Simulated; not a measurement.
**GeH₃S (doublet): one geometry, many settings at distance Ge1–S2 = 6.031 Å**

What do other methods and options give for GeH₃S (doublet) at this geometry, and how long do they take?

Computed with an electronic-structure code, Gaussian basis. Level: the settings change from run to run.

17 further runs of the same task are left out: 2 for a mislabelled method, 11 that didn't finish, 4 set aside as unsound or not needed.

### 1 What is computed

The geometry derives from a PBE0/def2-TZVP stationary point (not a proven minimum). One bond is set to the value named and the two fragments are kept rigid. No spin-orbit coupling is included. The filled d shell of Ge may be among the frozen orbitals whatever the setting's name suggests; the logs give the count.

5 atoms, charge 0, spin multiplicity 2.

Atoms are counted from 1 here; the program's logs count them from 0.

Bond lengths: Ge1–H3 1.550 Å, Ge1–H4 1.545 Å, S2–H5 1.343 Å. Angles: H3–Ge1–H4 110.8°.

### 2 CCSD on ROHF/cc-pVDZ

The input, in.yaml:

```yaml
crystal:
  periodic: [false, false, false]
  atoms:
    - {symbol: Ge, position_ang: [0.338543, -0.125949, 2.247802]}
    - {symbol: S, position_ang: [0.114209, -0.377437, -3.773775]}
    - {symbol: H, position_ang: [-0.542218, 1.046948, 2.749146]}
    - {symbol: H, position_ang: [-0.234868, -1.482015, 2.717711]}
    - {symbol: H, position_ang: [0.324333, 0.938455, -3.940884]}
basis:
  gaussian: {orbitals: cc-pVDZ}
magnetization: {spin_polarized: false, initial_magnetization: 1}
correlation: {method: ccsd, electrons: outside_noble_gas}
output: {forces: true}
```

Run with:

```
dft run in.yaml --threads 1 --pin off --events-out ev --progress --plain --max-ram 2393MiB
```

The program printed (excerpt; [...] marks lines left out):

```text
Functional definition: HF
  name "HF"
  cite "Fock, Z. Phys. 61, 126 (1930) doi:10.1007/BF01340294"
  parent pbe
[...]
651 factors; integrals over basis functions are off by at most 1.0e-3 eV
[...]
mean field -67335.12267278 eV, -2474.5201168391 hartree, gradient 4.9e-6 eV, S^2 0.750000; 7 other end points of the search recorded, 0 dependent functions left out
[...]
determinant -67335.12267278 eV, -2474.5201168391 hartree, with singles and doubles -67341.83742188 eV, -2474.7668793172 hartree
determinant -67335.11179280 eV, -2474.5197170074 hartree, with singles and doubles -67341.82831785 eV, -2474.7665447503 hartree
determinant -67335.12267278 eV, -2474.5201168391 hartree, with singles and doubles -67341.83766151 eV, -2474.7668881237 hartree
determinant -67335.11179280 eV, -2474.5197170074 hartree, with singles and doubles -67341.82856519 eV, -2474.7665538401 hartree
19 core orbitals not correlated: weight in the atoms' cores, before any rotation towards them, 0.999 or more for the frozen orbitals, at most 0.000 for the correlated occupied ones
reference -67335.12267278 eV, -2474.5201168391 hartree; 7, 6 occupied and 34, 35 virtual orbitals, 651 factors
second order -5.36218827 eV of doubles, -0.07335171 eV of singles
cycle   1  -6.71498855 eV  change    1.9e-7 eV  update   5.7e-6
[...]
cycle  19  -6.71498891 eV  change  -2.3e-10 eV  update   3.8e-9
[...]
Total energy: -67341.83766169 eV, -2474.7668881300 hartree
Atom 0 at     0.338543    -0.125949     2.247802 Å, force     1.814857     0.293101    -1.216386 eV/Å
Atom 1 at     0.114209    -0.377437    -3.773775 Å, force    -0.064324    -0.384672     0.055275 eV/Å
Atom 2 at    -0.542218     1.046948     2.749146 Å, force    -0.901496    -0.049572     0.593201 eV/Å
Atom 3 at    -0.234868    -1.482015     2.717711 Å, force    -0.912642    -0.243506     0.615486 eV/Å
Atom 4 at     0.324333     0.938455    -3.940884 Å, force     0.063606     0.384649    -0.047576 eV/Å
Dipole moment:    -0.066903     0.176520     0.036900 e Å
```

Wall time 33 s (1 thread of Arm Neoverse V1, shared host).

From the report: correlation -6.7150 eV; T1 0.013; largest double amplitude 0.09.

### 3 CASCI(7,4)/STO-3G

in.yaml, as its differences from that of step 2:

```diff
@@ -9,5 +9,5 @@
 basis:
-  gaussian: {orbitals: cc-pVDZ}
+  gaussian: {orbitals: STO-3G}
 magnetization: {spin_polarized: false, initial_magnetization: 1}
-correlation: {method: ccsd, electrons: outside_noble_gas}
+correlation: {active_space: {window: {electrons: 7, orbitals: 4}, fixed_orbitals: true}}
 output: {forces: true}
```

The command is unchanged.

The program printed (excerpt; [...] marks lines left out):

```text
Functional definition: HF
  name "HF"
  cite "Fock, Z. Phys. 61, 126 (1930) doi:10.1007/BF01340294"
  parent pbe
[...]
301 factors; integrals over basis functions are off by at most 2.3e-5 eV
[...]
mean field -66573.30204947 eV, -2446.5237253132 hartree, gradient 2.9e-6 eV, S^2 0.750000; 6 other end points of the search recorded, 0 dependent functions left out
reference -66573.30204947 eV, -2446.5237253132 hartree; 26, 25 occupied and 4, 5 virtual orbitals, 301 factors
state -66573.30204947 eV, -2446.5237253132 hartree
[...]
Total energy: -66573.30204947 eV, -2446.5237253132 hartree
Atom 0 at     0.338543    -0.125949     2.247802 Å, force     0.287255     0.089819    -0.197096 eV/Å
Atom 1 at     0.114209    -0.377437    -3.773775 Å, force     0.032061     0.216558    -0.024615 eV/Å
Atom 2 at    -0.542218     1.046948     2.749146 Å, force     0.124511    -2.133511     0.060424 eV/Å
Atom 3 at    -0.234868    -1.482015     2.717711 Å, force    -0.411593     2.043550     0.133350 eV/Å
Atom 4 at     0.324333     0.938455    -3.940884 Å, force    -0.032234    -0.216416     0.027937 eV/Å
Dipole moment:    -0.172754     0.111301     0.112340 e Å
```

Wall time 0.84 s (1 thread of Arm Neoverse V1, shared host).

From the report: 4 determinants; active occupations 2.00, 2.00, 2.00, 1.00. With so small a space the active step adds no correlation: the energy is the mean field's.

### 4 CCSDT(Q)/B/6-31G

in.yaml, as its differences from that of step 3:

```diff
@@ -9,5 +9,5 @@
 basis:
-  gaussian: {orbitals: STO-3G}
-magnetization: {spin_polarized: false, initial_magnetization: 1}
-correlation: {active_space: {window: {electrons: 7, orbitals: 4}, fixed_orbitals: true}}
-output: {forces: true}
+  gaussian: {orbitals: 6-31G}
+magnetization: {spin_polarized: true, initial_magnetization: 1}
+hamiltonian: {xc: {name: B3LYP}}
+correlation: {method: ccsdt_q_b, electrons: outside_noble_gas}
```

The command is unchanged.

The program printed (excerpt; [...] marks lines left out):

```text
Functional definition: B3LYP
  name "B3LYP"
  cite "Stephens, Devlin, Chabalowski & Frisch, J. Phys. Chem. 98, 11623 (1994) doi:10.1021/j100096a001"
  cite "Becke, Phys. Rev. A 38, 3098 (1988) doi:10.1103/PhysRevA.38.3098"
  cite "Lee, Yang & Parr, Phys. Rev. B 37, 785 (1988) doi:10.1103/PhysRevB.37.785"
  cite "Vosko, Wilk & Nusair, Can. J. Phys. 58, 1200 (1980) doi:10.1139/p80-159"
[...]
818 factors; integrals over basis functions are off by at most 6.7e-8 eV
[...]
mean field -67390.25067930 eV, -2476.5460337118 hartree, gradient 9.5e-7 eV, S^2 0.751099; 6 other end points of the search recorded, 0 dependent functions left out
19 core orbitals not correlated: weight in the atoms' cores, before any rotation towards them, 0.997 or more for the frozen orbitals, at most 0.001 for the correlated occupied ones
reference -67324.91080354 eV, -2474.1448375664 hartree; 7, 6 occupied and 22, 23 virtual orbitals, 818 factors
second order -2.33821347 eV of doubles, -0.17700035 eV of singles
cycle   1  -3.02976002 eV  change   -5.2e-1 eV  update   6.5e-2
[...]
cycle   7  -3.32286948 eV  change   -9.3e-8 eV  update   1.4e-6
perturbative correction -0.00153109 eV, -0.0000562664 hartree
Total energy: -67328.23520411 eV, -2474.2670070340 hartree
```

Run time: 67 s. Hardware: 1 thread of Arm Neoverse V1, shared host; peak memory 0.44 GiB.

From the report: ⟨S²⟩ of the determinant 0.751 (pure doublet: 0.75); correlation -3.3244 eV; T1 0.020; largest double amplitude 0.10. The orbitals are Kohn-Sham ones, so correlation energy and T1 don't compare with those on Hartree-Fock orbitals.

### 5 MP2 on ROHF/def2-mTZVP

in.yaml, as its differences from that of step 4:

```diff
@@ -9,5 +9,6 @@
 basis:
-  gaussian: {orbitals: 6-31G}
-magnetization: {spin_polarized: true, initial_magnetization: 1}
-hamiltonian: {xc: {name: B3LYP}}
-correlation: {method: ccsdt_q_b, electrons: outside_noble_gas}
+  gaussian: {orbitals: def2-mTZVP}
+magnetization: {spin_polarized: false, initial_magnetization: 1}
+correlation: {method: mp2, electrons: valence}
+scf: {lower_state_search: off}
+output: {forces: true}
```

Same command.

The program printed (excerpt; [...] marks lines left out):

```text
Functional definition: HF
  name "HF"
  cite "Fock, Z. Phys. 61, 126 (1930) doi:10.1007/BF01340294"
  parent pbe
[...]
641 factors; integrals over basis functions are off by at most 8.1e-4 eV
[...]
mean field -67335.80481131 eV, -2474.5451849680 hartree, gradient 3.4e-6 eV, S^2 0.750000; 0 other end points of the search recorded, 0 dependent functions left out
14 core orbitals not correlated: weight in the atoms' cores, before any rotation towards them, 1.000 or more for the frozen orbitals, at most 0.000 for the correlated occupied ones
reference -67335.80481131 eV, -2474.5451849680 hartree; 12, 11 occupied and 41, 42 virtual orbitals, 641 factors
second order -8.14341107 eV of doubles, -0.07291177 eV of singles
[...]
Total energy: -67344.02113416 eV, -2474.8471292632 hartree
Atom 0 at     0.338543    -0.125949     2.247802 Å, force     1.611273     0.265434    -1.080583 eV/Å
Atom 1 at     0.114209    -0.377437    -3.773775 Å, force    -0.040498    -0.229089     0.035993 eV/Å
Atom 2 at    -0.542218     1.046948     2.749146 Å, force    -0.776341    -0.236625     0.522728 eV/Å
Atom 3 at    -0.234868    -1.482015     2.717711 Å, force    -0.834137    -0.028730     0.549252 eV/Å
Atom 4 at     0.324333     0.938455    -3.940884 Å, force     0.039703     0.229010    -0.027389 eV/Å
Dipole moment:    -0.083661     0.211192     0.047689 e Å
Checks for a lower state left out: starts, cluster_reference, orbital_swaps, neighbouring_geometries, increment
```

Run time: 2.6 s. Hardware: 1 thread of Arm Neoverse V1, shared host.

### 6 NEVPT4(SD)(3,2)/STO-3G

in.yaml, as its differences from that of step 5:

```diff
@@ -9,6 +9,5 @@
 basis:
-  gaussian: {orbitals: def2-mTZVP}
+  gaussian: {orbitals: STO-3G, fitting: {mean_field: def2-universal-jkfit}}
 magnetization: {spin_polarized: false, initial_magnetization: 1}
-correlation: {method: mp2, electrons: valence}
-scf: {lower_state_search: off}
-output: {forces: true}
+correlation: {method: fic_nevpt4_sd, electrons: outside_noble_gas, active_space: {window: {electrons: 3, orbitals: 2}}}
+scf: {lower_state_search: light}
```

Same command.

The program printed (excerpt; [...] marks lines left out):

```text
Functional definition: HF
  name "HF"
  cite "Fock, Z. Phys. 61, 126 (1930) doi:10.1007/BF01340294"
  parent pbe
[...]
448 factors; integrals over basis functions are off by at most 1.6e-2 eV
[...]
mean field -66573.32215796 eV, -2446.5244642865 hartree, gradient 1.4e-6 eV, S^2 0.750000; 6 other end points of the search recorded, 0 dependent functions left out
reference -66573.32215796 eV, -2446.5244642865 hartree; 26, 25 occupied and 4, 5 virtual orbitals, 448 factors
state -66573.32215796 eV, -2446.5244642865 hartree
state -66573.32215796 eV, -2446.5244642865 hartree; corrected -66575.13992764 eV, -2446.5912660903 hartree
WARN: 1 active orbitals are nearly empty or full. The corrections depend on them more than the energy does, and are more stable in an active space without them
Total energy: -66575.13992764 eV, -2446.5912660903 hartree
```

It took 1.5 s on 1 thread of Arm Neoverse V1, shared host.

From the report: 2 determinants; active occupations 2.00, 1.00. The report marks this result as in doubt.

### 7 All runs side by side

Where basis and cores are those of an earlier UCCSDT(Q)/cc-pVDZ run (-67341.9769 eV), and the state is the same kind, the miss against it is given. † marks a result that the program doubts.

| level | correlated | functions | energy (eV) | from UCCSDT(Q) (meV) | time |
| --- | --- | --- | --- | --- | --- |
| CCSD on ROHF/cc-pVDZ | outside noble gas | 60 | -67341.8377 | 139.3 | 33 s |
| CASCI(7,4)/STO-3G |  | 30 | -66573.3020 |  | 0.84 s |
| CCSDT(Q)/B/6-31G (on B3LYP orbitals) | outside noble gas | 48 | -67328.2352 |  | 67 s |
| MP2 on ROHF/def2-mTZVP | valence | 67 | -67344.0211 |  | 2.6 s |
| NEVPT4(SD)(3,2)/STO-3G † | outside noble gas | 30 | -66575.1399 |  | 1.5 s |

### 8 What came out

```
quantity                                       value
    runs                                           5
quickest                   CASCI(7,4)/STO-3G, 0.84 s
 slowest  CCSDT(Q)/B/6-31G (on B3LYP orbitals), 67 s
```

**Reading.** Total energies in different bases, with other cores or another treatment of relativity can't be set against each other. CCSDT(Q)/B/6-31G (on B3LYP orbitals) took 80 times as long as CASCI(7,4)/STO-3G; the jobs differ in more than the method.
